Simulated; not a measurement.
# A two-dimensional sheet of PtSe₂: a line through a two-coordinate scan, part 3 of 3

Aim: follow the energy of a two-dimensional sheet of PtSe₂ (3 atoms in the cell) along one coordinate, thickness: height of Se3 above Se1, all heights scaled alike, with the other held at lattice constant a of the sheet (both vectors scaled alike) = 3.855 Å.

DFT PBE+D3(BJ), scalar-relativistic, plane waves, PAW.

## 9. The run at (3.855 Å, 2.695 Å)

The COD entry's cell or inner coordinates are ideal or old and differ from later refinements, so a difference from it is no clean test against experiment.

Contents of input.yaml:

```yaml
crystal:
  lattice:
    - [3.855, 0.0, 0.0]
    - [-1.9275, 3.3385279316, 0.0]
    - [0.0, 0.0, 31.121290378]
  atoms:
    - { symbol: Se, position: [0.6666666667, 0.3333333333, 0.4567016668] }
    - { symbol: Pt, position: [0.0, 0.0, 0.5] }
    - { symbol: Se, position: [0.3333333333, 0.6666666667, 0.5432983332] }
  periodic: [true, true, false]
basis:
  ecutwfc: 420
kpoints:
  mp_grid: { grid: [9, 9, 1] }
hamiltonian:
  xc: pbe
  pseudopotentials: { kind: paw, paw: { folder: soft_1 } }
  dispersion: d3bj
scf:
  occupations: { method: gaussian, width: 0.02 }
output:
  forces: true
  stress: true
  eigenvalues: true
```

Command:

```sh
> dft run input.yaml --threads 1 --pin off --max-ram 3072MiB --backend cpu --events-out ev --progress --plain --runs-dir out
```

The log of the run:

```text
Warning: RAYON_NUM_THREADS=1 ignored (pool sized by the plan → 1); use --threads N
Engine: dft, aarch64-unknown-linux-gnu
Pseudopotentials: kind: paw
Pseudopotential: Se, paw, valence charge 16, recommended cutoff 420 eV (normal), <dir>
Pseudopotential: Pt, paw, valence charge 18, recommended cutoff 420 eV (normal), <dir>
Functional definition: PBE
  parameter kappa = 0.804
  parameter beta = 0.06672455060314922
  exchange = pbe_x(kappa = kappa, mu = beta*pi^2/3)
  correlation = pbe_c(beta = beta)
Crystal: 3 atoms, lattice volume = 400.532 Å³
Basis set: ecut = 420 eV, 7857 PW (Γ), exchange–correlation on 54×54×432 points (8 copies of the dense FFT grid, shifted against one another)
Bands: 30, of which v1, the nominal top of the filled ones, is band 25 counted from 1 (24 counted from 0)
Symmetry: 12 space group operations
Space group: P-3m1 (ITA 164), of the structure as read, at distance tolerance 7.4e-5 Å
k-points: 12 of 81
Non-local potential: Se, projectors of the file, l = 0: 2, l = 1: 2, l = 2: 3, l = 3: 1
Non-local potential: Pt, projectors of the file, l = 0: 3, l = 1: 2, l = 2: 2, l = 3: 1
PAW form: soft (Blöchl's): semilocal exchange-correlation on the pseudo side does not see the compensation charge
PAW one-centre angular grid: Se, 590 points (default); XC on 64 Gauss nodes
PAW one-centre angular grid: Pt, 590 points (default); XC on 64 Gauss nodes
Initial density: superposition of atomic densities (neutral atoms: chi_scale 0, normalization atom)
Initial wavefunctions: pseudopotential atomic-orbital guess
Functional: x = pbe(κ = 0.804, μ = 0.2195149727645171), c = pbe(β = 0.06672455060314922)
SCF iter   1: F=—  HF=-23465.564178 eV  |F-HF|=—  |Δ(HF+E_count)|=         —  Δρ=3.24e-2  dr2=4.83e0  ethr=3.10e-3  ⟨swp⟩=13.0  Hψ=2163  notcnv=0
preconditioner: auto → Resta (q_TF=auto, 1.929 Å⁻¹)  ε∞=2.0  [insulator: Δε(μ)=1.464 eV  Ē_g=8.755 eV  σ=0.020 eV  W_gap=1.00  n_scr=48 (ndim 8)  ℏωp=8.7 eV  f_vac=0.793  D(μ)=0.00/eV (n_scr^D=0)  ε∞_Penn≈2.0  vacuum switching on, ρ_ref=5.6e-3 e/Å³]
SCF iter   2: F=—  HF=-23465.594339 eV  |F-HF|=—  |Δ(HF+E_count)|=   3.02e-2  Δρ=2.33e-2  dr2=4.63e0  ethr=3.10e-3  ⟨swp⟩=4.2  Hψ=1011  notcnv=0  defer=12
SCF iter   3: F=—  HF=-23464.764175 eV  |F-HF|=—  |Δ(HF+E_count)|=   8.30e-1  Δρ=7.84e-3  dr2=1.04e-1  ethr=3.10e-3  ⟨swp⟩=3.1  Hψ=729  notcnv=0  defer=11
SCF iter   4: F=—  HF=-23464.745620 eV  |F-HF|=—  |Δ(HF+E_count)|=   1.86e-2  Δρ=9.24e-4  dr2=5.24e-3  ethr=2.08e-4  ⟨swp⟩=3.5  Hψ=769  notcnv=0  defer=12
SCF iter   5: F=—  HF=-23464.744798 eV  |F-HF|=—  |Δ(HF+E_count)|=   8.22e-4  Δρ=2.49e-4  dr2=1.56e-4  ethr=1.05e-5  ⟨swp⟩=3.8  Hψ=645  notcnv=0  defer=12
SCF iter   6: F=—  HF=-23464.744869 eV  |F-HF|=—  |Δ(HF+E_count)|=   7.14e-5  Δρ=6.44e-5  dr2=2.68e-5  ethr=3.11e-7  ⟨swp⟩=3.9  Hψ=913  notcnv=0  defer=12
SCF iter   7: F=—  HF=-23464.744967 eV  |F-HF|=—  |Δ(HF+E_count)|=   9.73e-5  Δρ=1.44e-5  dr2=1.15e-6  ethr=5.35e-8  ⟨swp⟩=2.5  Hψ=658  notcnv=0  defer=12
SCF iter   8: F=—  HF=-23464.744968 eV  |F-HF|=—  |Δ(HF+E_count)|=   1.24e-6  Δρ=6.57e-6  dr2=2.90e-7  ethr=2.00e-10  ⟨swp⟩=18.4  Hψ=2204  notcnv=0
SCF iter   9: F=-23464.744968 eV  HF=-23464.744968 eV  |F-HF|=8.55e-10  |Δ(HF+E_count)|=   4.37e-8  Δρ=1.45e-6  dr2=1.37e-8  ethr=2.00e-10  ⟨swp⟩=8.1  Hψ=1601  notcnv=0
SCF 1 converged in 9 iterations: F = -23464.744968 eV  dr2 = 1.37e-8
SCF converged after 9 iterations
Free energy (F): -23464.744968 eV
Harris-Foulkes:  -23464.744968 eV  (|F-HF|=8.55e-10)
Internal energy: -23464.744968 eV  (E = F + TS)
E sigma→0 (E₀):  -23464.744968 eV
Fermi energy:    -5.150443 eV
--- Per-component energies (eV) ---
  E_band       = -1839.614300
  E_kinetic    = 810.721689
  E_local      = -120297.250043  (includes V_loc(G=0)·N_el)
  E_nonlocal   = -504.212725
  E_hartree    = 59647.274041
  E_xc         = -399.482351
  E_vxc        = -448.003453  (∫ρ·V_xc dr)
  E_paw        = -13744.580002  (= ΣΔE_a)
  E_vpaw       = -695.427334  (= ΣTr[D̂ρ^β])
  E_aug_tail   = 0.000349  (compensation charges beyond the density's cutoff)
  E_ewald      = 51023.606028
  E_disp       = -0.821954  (pairwise vdW)
  E_smearing   = -0.000000  (= −TS)
  E_closure    = -0.000000  (closes the sum)
  Σ components = -23464.744968   (vs F -23464.744968, Δ=0.00e0)
--- Forces (eV/Å), atoms counted from 1 ---
  atom   1  Se     0.00000000     0.00000000     1.00948852
  atom   2  Pt     0.00000000     0.00000000     0.00000000
  atom   3  Se    -0.00000000    -0.00000000    -1.00948852
  max |Σ_I F_I| component: 5.78e-19 eV/Å
--- 2D stress c σ (N/m, compression-positive) ---
       -5.703928      -0.000000       0.000000
        0.000000      -5.703928       0.000000
        0.000000       0.000000       0.000000
  P = ½ c Tr σ = -5.7039 N/m
--- Band table (eV; the first three rows and the last of 12) ---
  k-point 0: bands = ["-103.9965", "-58.1307", "-58.1307", "-58.0573", "-53.0492", "-53.0492", "-53.0484", "-53.0484", "-53.0188", "-53.0188", "-53.0171", "-53.0171", "-53.0070", "-53.0068", "-19.1330", "-17.6985", "-10.2760", "-10.2326", "-10.2326", "-8.1941", "-8.1941", "-6.9127", "-6.2211", "-5.7912", "-5.7912", "-3.1615", "-3.1615", "-1.5061 (-1.5061°)", "-0.3864", "-0.2722"]
  k-point 1: bands = ["-103.9965", "-58.1314", "-58.1309", "-58.0572", "-53.0492", "-53.0492", "-53.0485", "-53.0484", "-53.0187", "-53.0186", "-53.0173", "-53.0171", "-53.0070", "-53.0068", "-19.0255", "-17.7030", "-10.2488", "-10.1656", "-10.1632", "-8.3731", "-8.2770", "-7.2874", "-6.0404", "-5.8409", "-5.7988", "-3.8038", "-3.3026", "-1.0376 (-1.0376°)", "-0.2243", "0.2304"]
  k-point 2: bands = ["-103.9964", "-58.1331", "-58.1314", "-58.0571", "-53.0490", "-53.0489", "-53.0487", "-53.0484", "-53.0185", "-53.0183", "-53.0177", "-53.0172", "-53.0069", "-53.0068", "-18.7306", "-17.7182", "-10.2475", "-10.0070", "-9.9103", "-8.9986", "-8.3957", "-7.6913", "-6.1264", "-5.9979", "-5.8816", "-4.5093", "-3.4722", "-0.2692 (-0.2692°)", "-0.1095", "0.2881"]
  k-point 11: bands = ["-103.9964", "-58.1348", "-58.1348", "-58.0568", "-53.0490", "-53.0488", "-53.0488", "-53.0482", "-53.0190", "-53.0178", "-53.0178", "-53.0173", "-53.0067", "-53.0067", "-17.8059", "-17.8059", "-10.4760", "-9.9944", "-9.9944", "-8.8341", "-8.8341", "-7.9225", "-7.6905", "-6.6263", "-6.6263", "-4.1177", "-4.1177", "-0.0598", "2.2614", "2.2614"]
  ° read free of the cell's end (the report's vacuum.weakly_bound_levels)
```

It took 12 s on 1 thread of Arm Neoverse V1, shared host; peak memory 0.56 GiB.

Read from this run: gap on the mesh 1.28 eV; ionisation potential 5.79 eV; electron affinity 4.51 eV.

## 10. Point (3.855 Å, 2.741 Å)

input.yaml, as its differences from that of step 9:

```diff
@@ -6,5 +6,5 @@
   atoms:
-    - { symbol: Se, position: [0.6666666667, 0.3333333333, 0.4567016668] }
+    - { symbol: Se, position: [0.6666666667, 0.3333333333, 0.4559626229] }
     - { symbol: Pt, position: [0.0, 0.0, 0.5] }
-    - { symbol: Se, position: [0.3333333333, 0.6666666667, 0.5432983332] }
+    - { symbol: Se, position: [0.3333333333, 0.6666666667, 0.5440373771] }
   periodic: [true, true, false]
```

Command:

```sh
> dft run input.yaml --threads 1 --pin off --max-ram 3072MiB --backend cpu --events-out ev --progress --plain --runs-dir out
```

The log of the run:

```text
[... 34 lines left out ...]
SCF 1 converged in 9 iterations: F = -23464.693873 eV  dr2 = 1.43e-8
SCF converged after 9 iterations
Free energy (F): -23464.693873 eV
Harris-Foulkes:  -23464.693873 eV  (|F-HF|=1.27e-10)
Internal energy: -23464.693873 eV  (E = F + TS)
E sigma→0 (E₀):  -23464.693873 eV
Fermi energy:    -5.139827 eV
--- Per-component energies (eV) ---
  E_band       = -1837.925887
  E_kinetic    = 810.081406
  E_local      = -119983.570367  (includes V_loc(G=0)·N_el)
  E_nonlocal   = -504.172913
  E_hartree    = 59491.380952
  E_xc         = -399.162504
  E_vxc        = -447.570560  (∫ρ·V_xc dr)
  E_paw        = -13744.590096  (= ΣΔE_a)
  E_vpaw       = -695.463243  (= ΣTr[D̂ρ^β])
  E_aug_tail   = 0.000342  (compensation charges beyond the density's cutoff)
  E_ewald      = 50866.157996
  E_disp       = -0.818690  (pairwise vdW)
  E_smearing   = -0.000000  (= −TS)
  E_closure    = 0.000000  (closes the sum)
  Σ components = -23464.693873   (vs F -23464.693873, Δ=0.00e0)
--- Forces (eV/Å), atoms counted from 1 ---
  atom   1  Se     0.00000000     0.00000000     1.21054453
  atom   2  Pt     0.00000000     0.00000000     0.00000000
  atom   3  Se    -0.00000000    -0.00000000    -1.21054453
  max |Σ_I F_I| component: 2.22e-16 eV/Å
--- 2D stress c σ (N/m, compression-positive) ---
       -6.131316      -0.000000       0.000000
        0.000000      -6.131316       0.000000
        0.000000       0.000000       0.000000
  P = ½ c Tr σ = -6.1313 N/m
--- Band table (eV; the first three rows and the last of 12) ---
  k-point 0: bands = ["-103.9572", "-58.0826", "-58.0826", "-58.0287", "-53.0340", "-53.0340", "-53.0332", "-53.0332", "-53.0058", "-53.0058", "-53.0043", "-53.0043", "-52.9950", "-52.9948", "-19.0438", "-17.6933", "-10.2375", "-10.1124", "-10.1124", "-8.1370", "-8.1370", "-6.9352", "-6.2369", "-5.7578", "-5.7578", "-3.2071", "-3.2071", "-1.5405 (-1.5405°)", "-0.3691", "-0.2666"]
  k-point 1: bands = ["-103.9572", "-58.0833", "-58.0828", "-58.0287", "-53.0340", "-53.0339", "-53.0333", "-53.0332", "-53.0057", "-53.0057", "-53.0045", "-53.0043", "-52.9949", "-52.9948", "-18.9384", "-17.6940", "-10.1461", "-10.1127", "-10.0484", "-8.3149", "-8.2173", "-7.2884", "-6.0616", "-5.8247", "-5.7638", "-3.8373", "-3.3439", "-1.0699 (-1.0699°)", "-0.2174", "0.2253"]
  k-point 2: bands = ["-103.9572", "-58.0849", "-58.0833", "-58.0285", "-53.0338", "-53.0337", "-53.0336", "-53.0332", "-53.0056", "-53.0054", "-53.0048", "-53.0044", "-52.9949", "-52.9947", "-18.6500", "-17.6991", "-10.1529", "-9.8997", "-9.8587", "-8.9472", "-8.3285", "-7.6697", "-6.1130", "-5.9548", "-5.9187", "-4.5215", "-3.5115", "-0.3011 (-0.3011°)", "-0.1019", "0.2992"]
  k-point 11: bands = ["-103.9572", "-58.0867", "-58.0867", "-58.0283", "-53.0338", "-53.0336", "-53.0336", "-53.0330", "-53.0060", "-53.0049", "-53.0049", "-53.0044", "-52.9947", "-52.9947", "-17.7555", "-17.7555", "-10.3849", "-9.9126", "-9.9126", "-8.7931", "-8.7931", "-7.8600", "-7.6850", "-6.5964", "-6.5964", "-4.1468", "-4.1468", "-0.1560", "2.2159", "2.2159"]
  ° read free of the cell's end (the report's vacuum.weakly_bound_levels)
```

Run time: 11 s. Hardware: 1 thread of Arm Neoverse V1, shared host; peak memory 0.56 GiB.

Read from this run: gap on the mesh 1.24 eV; ionisation potential 5.76 eV; electron affinity 4.52 eV.

## 11. The run at (3.855 Å, 2.787 Å)

input.yaml, as its differences from that of step 10:

```diff
@@ -6,5 +6,5 @@
   atoms:
-    - { symbol: Se, position: [0.6666666667, 0.3333333333, 0.4559626229] }
+    - { symbol: Se, position: [0.6666666667, 0.3333333333, 0.455223579] }
     - { symbol: Pt, position: [0.0, 0.0, 0.5] }
-    - { symbol: Se, position: [0.3333333333, 0.6666666667, 0.5440373771] }
+    - { symbol: Se, position: [0.3333333333, 0.6666666667, 0.544776421] }
   periodic: [true, true, false]
```

Command:

```sh
> dft run input.yaml --threads 1 --pin off --max-ram 3072MiB --backend cpu --events-out ev --progress --plain --runs-dir out
```

The log of the run:

```text
[... 34 lines left out ...]
SCF 1 converged in 9 iterations: F = -23464.633738 eV  dr2 = 6.92e-9
SCF converged after 9 iterations
Free energy (F): -23464.633738 eV
Harris-Foulkes:  -23464.633738 eV  (|F-HF|=6.24e-9)
Internal energy: -23464.633738 eV  (E = F + TS)
E sigma→0 (E₀):  -23464.633738 eV
Fermi energy:    -5.130035 eV
--- Per-component energies (eV) ---
  E_band       = -1836.279455
  E_kinetic    = 809.465842
  E_local      = -119668.406156  (includes V_loc(G=0)·N_el)
  E_nonlocal   = -504.129963
  E_hartree    = 59334.717441
  E_xc         = -398.847502
  E_vxc        = -447.143856  (∫ρ·V_xc dr)
  E_paw        = -13744.601171  (= ΣΔE_a)
  E_vpaw       = -695.498179  (= ΣTr[D̂ρ^β])
  E_aug_tail   = 0.000338  (compensation charges beyond the density's cutoff)
  E_ewald      = 50707.982798
  E_disp       = -0.815366  (pairwise vdW)
  E_smearing   = -0.000000  (= −TS)
  E_closure    = 0.000000  (closes the sum)
  Σ components = -23464.633738   (vs F -23464.633738, Δ=0.00e0)
--- Forces (eV/Å), atoms counted from 1 ---
  atom   1  Se     0.00000000     0.00000000     1.40255366
  atom   2  Pt     0.00000000     0.00000000     0.00000000
  atom   3  Se    -0.00000000    -0.00000000    -1.40255366
  max |Σ_I F_I| component: 1.16e-18 eV/Å
--- 2D stress c σ (N/m, compression-positive) ---
       -6.525692       0.000000       0.000000
        0.000000      -6.525692       0.000000
        0.000000       0.000000       0.000000
  P = ½ c Tr σ = -6.5257 N/m
--- Band table (eV; the first three rows and the last of 12) ---
  k-point 0: bands = ["-103.9186", "-58.0354", "-58.0354", "-58.0005", "-53.0196", "-53.0196", "-53.0189", "-53.0189", "-52.9936", "-52.9936", "-52.9922", "-52.9922", "-52.9837", "-52.9835", "-18.9581", "-17.6874", "-10.1985", "-9.9947", "-9.9947", "-8.0809", "-8.0809", "-6.9565", "-6.2547", "-5.7246", "-5.7246", "-3.2528", "-3.2528", "-1.5764 (-1.5764°)", "-0.3633", "-0.2483"]
  k-point 1: bands = ["-103.9186", "-58.0361", "-58.0356", "-58.0004", "-53.0195", "-53.0195", "-53.0190", "-53.0189", "-52.9935", "-52.9934", "-52.9924", "-52.9923", "-52.9837", "-52.9835", "-18.8549", "-17.6845", "-10.0902", "-10.0172", "-9.9336", "-8.2577", "-8.1585", "-7.2894", "-6.0843", "-5.8083", "-5.7296", "-3.8708", "-3.3854", "-1.1041 (-1.1042°)", "-0.2123", "0.2187"]
  k-point 2: bands = ["-103.9185", "-58.0378", "-58.0361", "-58.0003", "-53.0193", "-53.0193", "-53.0192", "-53.0188", "-52.9933", "-52.9932", "-52.9927", "-52.9923", "-52.9836", "-52.9834", "-18.5727", "-17.6800", "-10.0617", "-9.8058", "-9.7946", "-8.8958", "-8.2621", "-7.6487", "-6.1035", "-5.9517", "-5.9133", "-4.5351", "-3.5507", "-0.3393 (-0.3393°)", "-0.0916", "0.3090"]
  k-point 11: bands = ["-103.9185", "-58.0395", "-58.0395", "-58.0000", "-53.0193", "-53.0191", "-53.0191", "-53.0186", "-52.9937", "-52.9928", "-52.9928", "-52.9924", "-52.9834", "-52.9834", "-17.7070", "-17.7070", "-10.2971", "-9.8324", "-9.8324", "-8.7528", "-8.7528", "-7.7970", "-7.6783", "-6.5672", "-6.5672", "-4.1756", "-4.1756", "-0.2522", "2.1689", "2.1689"]
  ° read free of the cell's end (the report's vacuum.weakly_bound_levels)
```

Run time: 12 s. Hardware: 1 thread of Arm Neoverse V1, shared host; peak memory 0.56 GiB.

Read from this run: gap on the mesh 1.19 eV; ionisation potential 5.72 eV; electron affinity 4.54 eV.

## 12. The line in numbers

The summary covers parts 1 to 3.

| thickness: height of Se3 above Se1, all heights scaled alike (Å) | step | energy (meV/atom) | slope (meV/atom per Å) | band gap on the k-mesh (eV) |
| --- | --- | --- | --- | --- |
| 2.511 | 3 | 0 | 40 | 1.240 |
| 2.557 | 4 | 3.6 | 118 | 1.262 |
| 2.603 | 6 | 11 | 194 | 1.285 |
| 2.649 | 7 | 21 | 267 | 1.306 |
| 2.695 | 9 | 35 | 336 | 1.282 |
| 2.741 | 10 | 52 | 403 | 1.236 |
| 2.787 | 11 | 72 | 468 | 1.190 |

Energies count from the lowest point of the line. Slopes come from the forces (and the stress, where the cell changes), not from differences of energies.

```tsv
run	outcome
step 5, run with starting moments, spin_polarized true (against step 4)	0.0 meV/atom
step 8, run with ecutrho_ratio 9, mixing.algorithm broyden, mixing.beta 0.7, ecutwfc left out (against step 7)	0.0 meV/atom
```

In words: The energy is lowest at the end of the line, 2.511 Å, so the minimum along this coordinate may lie outside the range. The highest point computed, at 2.787 Å, lies 72 meV/atom above the lowest. This is one cut through a surface in two coordinates; the map's lowest point lies off it. These runs have no spin-orbit coupling; with Pt it would split and shift bands.

The gaps are Kohn-Sham values of a semilocal functional, not quasiparticle or optical gaps. Such gaps usually fall short of the measured ones.
